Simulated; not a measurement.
# BeSe+ (quartet): from Hartree-Fock to the top rungs at distance Se1–Be2 = 3.306 Å, cc-pVDZ

How much of the correlation energy of BeSe+ (quartet) does each wave-function method recover here?

Program: an electronic-structure code, Gaussian basis. Level of theory: cc-pVDZ, core rule «outside noble gas», up to 15 orbitals frozen. These are calculated values, not measurements.

Plan: UHF; CCSD(T) on ROHF; CCSD(T) on UHF; BCCD(T) on ROHF; CISD as a restricted active space (open shells left free, so some higher excitations enter); CCSDT(Q) on ROHF; CCSDT(Q) on UHF; CASSCF and MRCISD+Q, 5 electrons in 5 orbitals; CASSCF and NEVPT2, 5 electrons in 5 orbitals; Full CI.

40 further runs of the same task are left out: 18 for a known fault of the program, 17 that didn't finish, 5 set aside as unsound or not needed. Runs told in other sessions of the task aren't counted.

**1. What is computed**

The geometry derives from a PBE0/def2-TZVP stationary point (not a proven minimum). One bond is set to the value named and the two fragments are kept rigid. No spin-orbit coupling is included. The filled d shell of Se may be among the frozen orbitals whatever the setting's name suggests.

2 atoms, charge 1, spin multiplicity 4.

Atoms are counted from 1 here; the program's logs count them from 0.

No contacts short enough for the rule that draws bonds.

In the tables R marks a restricted open-shell determinant and U an unrestricted one; 'pair' is the active space of 5 electrons in 5 orbitals; energies count from the table's Hartree-Fock row.

**2. UHF**

The input, in.yaml:

```yaml
crystal:
  periodic: [false, false, false]
  atoms:
    - {symbol: Se, position_ang: [0.000000, 0.000000, 0.000000]}
    - {symbol: Be, position_ang: [0.000000, 0.000000, 3.306000]}
basis:
  gaussian: {orbitals: cc-pVDZ}
total_charge: 1
magnetization: {spin_polarized: true, initial_magnetization: 3}
hamiltonian: {xc: hf}
output: {orbitals: {seedname: orbitals}}
```

Command:

```sh
> dft run in.yaml --threads 1 --pin off --events-out ev --progress --plain --max-ram 2393MiB
```

Output:

```text
Functional definition: HF
  name "HF"
  cite "Fock, Z. Phys. 61, 126 (1930) doi:10.1007/BF01340294"
  parent pbe
  exchange = exact_x
  correlation = 0
456 factors; integrals over basis functions are off by at most 6.9e-4 eV
mean field evaluation 1: about -65690.5802 eV, gradient 7.5e0 eV
mean field evaluation 2: about -65690.5887 eV, gradient 7.4e0 eV
mean field evaluation 4: about -65691.1273 eV, gradient 1.1e0 eV
mean field evaluation 8: about -65691.1859 eV, gradient 1.7e-1 eV
mean field evaluation 16: about -65690.5468 eV, gradient 3.8e0 eV
mean field evaluation 32: about -65690.2847 eV, gradient 4.2e-1 eV
mean field evaluation 64: about -65688.6864 eV, gradient 1.1e0 eV
mean field -65691.18766119 eV, -2414.1066194625 hartree, gradient 2.2e-5 eV, S^2 3.802264; 2 other end points of the search recorded, 0 dependent functions left out
reference -65691.18766119 eV, -2414.1066194625 hartree; 20, 17 occupied and 21, 24 virtual orbitals, 456 factors
Total energy: -65691.18766119 eV, -2414.1066194625 hartree
```

Wall time 0.81 s (1 thread of AMD EPYC 7B13, shared host).

From the report: ⟨S²⟩ of the determinant 3.802 (pure quartet: 3.75).

**3. CCSD(T) on ROHF**

The input, in.yaml:

```yaml
crystal:
  periodic: [false, false, false]
  atoms:
    - {symbol: Se, position_ang: [0.000000, 0.000000, 0.000000]}
    - {symbol: Be, position_ang: [0.000000, 0.000000, 3.306000]}
basis:
  gaussian: {orbitals: cc-pVDZ}
total_charge: 1
magnetization: {spin_polarized: false, initial_magnetization: 3}
correlation: {method: ccsd_t, electrons: outside_noble_gas}
output: {forces: true}
```

The command is unchanged.

Output (excerpt; [...] marks lines left out):

```text
Functional definition: HF
  name "HF"
  cite "Fock, Z. Phys. 61, 126 (1930) doi:10.1007/BF01340294"
  parent pbe
[...]
456 factors; integrals over basis functions are off by at most 6.9e-4 eV
[...]
mean field -65691.00989461 eV, -2414.1000866610 hartree, gradient 2.3e-6 eV, S^2 3.750000; 9 other end points of the search recorded, 0 dependent functions left out
[...]
determinant -65691.00989461 eV, -2414.1000866610 hartree, with singles and doubles -65693.85889675 eV, -2414.2047855587 hartree
determinant -65690.15865289 eV, -2414.0688041048 hartree, with singles and doubles -65692.70052410 eV, -2414.1622161490 hartree
15 core orbitals not correlated: weight in the atoms' cores, before any rotation towards them, 1.000 or more for the frozen orbitals, at most 0.000 for the correlated occupied ones
reference -65691.00989461 eV, -2414.1000866610 hartree; 5, 2 occupied and 21, 24 virtual orbitals, 456 factors
second order -2.17537635 eV of doubles, -0.08555632 eV of singles
cycle   1  -2.84490366 eV  change   -1.8e-2 eV  update   2.0e-2
[...]
cycle  15  -2.86422293 eV  change   -2.5e-7 eV  update   3.1e-7
perturbative correction -0.07923133 eV, -0.0029116978 hartree
[...]
Total energy: -65693.95334887 eV, -2414.2082566102 hartree
Atom 0 at     0.000000     0.000000     0.000000 Å, force     0.000000    -0.000000     0.910213 eV/Å
Atom 1 at     0.000000     0.000000     3.306000 Å, force    -0.000000     0.000000    -0.910213 eV/Å
Dipole moment:     0.000000    -0.000000     1.433931 e Å
```

It took 3.1 s on 1 thread of AMD EPYC 7B13, shared host.

From the report: correlation -2.9435 eV; T1 0.071; largest double amplitude 0.09.

**4. CCSD(T) on UHF**

Edit in.yaml of step 3 so:

```diff
@@ -8,3 +8,3 @@
 total_charge: 1
-magnetization: {spin_polarized: false, initial_magnetization: 3}
+magnetization: {spin_polarized: true, initial_magnetization: 3}
 correlation: {method: ccsd_t, electrons: outside_noble_gas}
```

The command is unchanged.

Output (excerpt; [...] marks lines left out):

```text
Functional definition: HF
  name "HF"
  cite "Fock, Z. Phys. 61, 126 (1930) doi:10.1007/BF01340294"
  parent pbe
[...]
456 factors; integrals over basis functions are off by at most 6.9e-4 eV
[...]
mean field -65691.18766119 eV, -2414.1066194625 hartree, gradient 2.0e-6 eV, S^2 3.802265; 8 other end points of the search recorded, 0 dependent functions left out
determinant -65691.18766119 eV, -2414.1066194625 hartree, with singles and doubles -65693.89530095 eV, -2414.2061233885 hartree
determinant -65690.25526171 eV, -2414.0723544135 hartree, with singles and doubles -65692.70867893 eV, -2414.1625158335 hartree
determinant -65688.80216276 eV, -2414.0189540121 hartree, with singles and doubles -65691.90753681 eV, -2414.1330744037 hartree
15 core orbitals not correlated: weight in the atoms' cores, before any rotation towards them, 1.000 or more for the frozen orbitals, at most 0.000 for the correlated occupied ones
reference -65691.18766119 eV, -2414.1066194625 hartree; 5, 2 occupied and 21, 24 virtual orbitals, 456 factors
second order -2.13688053 eV of doubles, -0.00000000 eV of singles
cycle   1  -2.70215848 eV  change   -2.3e-2 eV  update   1.7e-2
[...]
cycle  14  -2.71692341 eV  change   -2.7e-7 eV  update   4.9e-7
perturbative correction -0.06293397 eV, -0.0023127806 hartree
[...]
Total energy: -65693.96751857 eV, -2414.2087773368 hartree
Atom 0 at     0.000000     0.000000     0.000000 Å, force    -0.000000     0.000000     0.905570 eV/Å
Atom 1 at     0.000000     0.000000     3.306000 Å, force     0.000000    -0.000000    -0.905569 eV/Å
Dipole moment:    -0.000000     0.000000     1.423558 e Å
```

Run time: 2.2 s. Hardware: 1 thread of AMD EPYC 7B13, shared host.

From the report: ⟨S²⟩ of the determinant 3.802 (pure quartet: 3.75); correlation -2.7799 eV; T1 0.042; largest double amplitude 0.08.

**5. BCCD(T) on ROHF**

The input, in.yaml:

```yaml
crystal:
  periodic: [false, false, false]
  atoms:
    - {symbol: Se, position_ang: [0.000000, 0.000000, 0.000000]}
    - {symbol: Be, position_ang: [0.000000, 0.000000, 3.306000]}
basis:
  gaussian: {orbitals: cc-pVDZ}
total_charge: 1
magnetization: {spin_polarized: false, initial_magnetization: 3}
correlation: {method: bccd_t, electrons: outside_noble_gas}
```

Same command.

Output (excerpt; [...] marks lines left out):

```text
Functional definition: HF
  name "HF"
  cite "Fock, Z. Phys. 61, 126 (1930) doi:10.1007/BF01340294"
  parent pbe
[...]
456 factors; integrals over basis functions are off by at most 6.9e-4 eV
[...]
mean field -65691.00989461 eV, -2414.1000866610 hartree, gradient 2.3e-6 eV, S^2 3.750000; 9 other end points of the search recorded, 0 dependent functions left out
[...]
determinant -65691.00989461 eV, -2414.1000866610 hartree, with singles and doubles -65693.85889675 eV, -2414.2047855587 hartree
determinant -65690.15865289 eV, -2414.0688041048 hartree, with singles and doubles -65692.70052410 eV, -2414.1622161490 hartree
15 core orbitals not correlated: weight in the atoms' cores, before any rotation towards them, 1.000 or more for the frozen orbitals, at most 0.000 for the correlated occupied ones
reference -65691.00989461 eV, -2414.1000866610 hartree; 5, 2 occupied and 21, 24 virtual orbitals, 456 factors
second order -2.17537635 eV of doubles, -0.08555632 eV of singles
cycle   1  -2.88034377 eV  change   -5.4e-2 eV  update   2.7e-2
[...]
cycle  13  -2.88828417 eV  change    1.5e-6 eV  update   4.5e-6
perturbative correction -0.05786929 eV, -0.0021266573 hartree
Total energy: -65693.95604807 eV, -2414.2083558038 hartree
```

Run time: 2.4 s. Hardware: 1 thread of AMD EPYC 7B13, shared host.

From the report: correlation -2.9462 eV; largest double amplitude 0.07.

**6. CISD as a restricted active space (open shells left free, so some higher excitations enter)**

Edit in.yaml of step 5 so:

```diff
@@ -9,2 +9,2 @@
 magnetization: {spin_polarized: false, initial_magnetization: 3}
-correlation: {method: bccd_t, electrons: outside_noble_gas}
+correlation: {active_space: {ras: {orbitals: [2, 3, 21], electrons: 7, max_holes: 2, max_particles: 2}, fixed_orbitals: true}}
```

Same command.

Output:

```text
Functional definition: HF
  name "HF"
  cite "Fock, Z. Phys. 61, 126 (1930) doi:10.1007/BF01340294"
  parent pbe
  exchange = exact_x
  correlation = 0
456 factors; integrals over basis functions are off by at most 6.9e-4 eV
mean field evaluation 1: about -65690.4876 eV, gradient 8.3e0 eV
mean field evaluation 2: about -65690.4940 eV, gradient 8.3e0 eV
mean field evaluation 4: about -65690.9568 eV, gradient 1.1e0 eV
mean field evaluation 8: about -65690.9951 eV, gradient 4.9e-1 eV
mean field evaluation 16: about -65691.0099 eV, gradient 2.3e-6 eV
mean field evaluation 32: about -65690.5905 eV, gradient 1.1e0 eV
mean field evaluation 64: about -65691.0091 eV, gradient 1.3e-1 eV
mean field -65691.00989461 eV, -2414.1000866610 hartree, gradient 2.3e-6 eV, S^2 3.750000; 9 other end points of the search recorded, 0 dependent functions left out
reference -65691.00989461 eV, -2414.1000866610 hartree; 20, 17 occupied and 21, 24 virtual orbitals, 456 factors
state -65693.76762465 eV, -2414.2014313708 hartree
Total energy: -65693.76762465 eV, -2414.2014313708 hartree
```

It took 2 s on 1 thread of AMD EPYC 7B13, shared host.

From the report: 6,478 determinants.

**7. CCSDT(Q) on ROHF**

Edit in.yaml of step 6 so:

```diff
@@ -9,2 +9,2 @@
 magnetization: {spin_polarized: false, initial_magnetization: 3}
-correlation: {active_space: {ras: {orbitals: [2, 3, 21], electrons: 7, max_holes: 2, max_particles: 2}, fixed_orbitals: true}}
+correlation: {method: ccsdt_q, electrons: outside_noble_gas}
```

Same command.

Output (excerpt; [...] marks lines left out):

```text
Functional definition: HF
  name "HF"
  cite "Fock, Z. Phys. 61, 126 (1930) doi:10.1007/BF01340294"
  parent pbe
[...]
756 factors; integrals over basis functions are off by at most 1.7e-7 eV
[...]
mean field -65691.00990685 eV, -2414.1000871111 hartree, gradient 2.1e-6 eV, S^2 3.750000; 9 other end points of the search recorded, 0 dependent functions left out
[...]
determinant -65691.00990685 eV, -2414.1000871111 hartree, with singles and doubles -65693.85892726 eV, -2414.2047866798 hartree
determinant -65690.15866456 eV, -2414.0688045339 hartree, with singles and doubles -65692.70053485 eV, -2414.1622165441 hartree
15 core orbitals not correlated: weight in the atoms' cores, before any rotation towards them, 1.000 or more for the frozen orbitals, at most 0.000 for the correlated occupied ones
reference -65691.00990685 eV, -2414.1000871111 hartree; 5, 2 occupied and 21, 24 virtual orbitals, 756 factors
second order -2.17538692 eV of doubles, -0.08555584 eV of singles
cycle   1  -2.62162741 eV  change   -3.6e-1 eV  update   6.9e-2
[...]
cycle  22  -2.96232777 eV  change    3.7e-7 eV  update   5.6e-7
perturbative correction -0.00586203 eV, -0.0002154258 hartree
Total energy: -65693.97809666 eV, -2414.2091660746 hartree
```

It took 6 s on 1 thread of AMD EPYC 7B13, shared host.

From the report: correlation -2.9682 eV; T1 0.081; largest double amplitude 0.11.

[end of part 1 of 2]
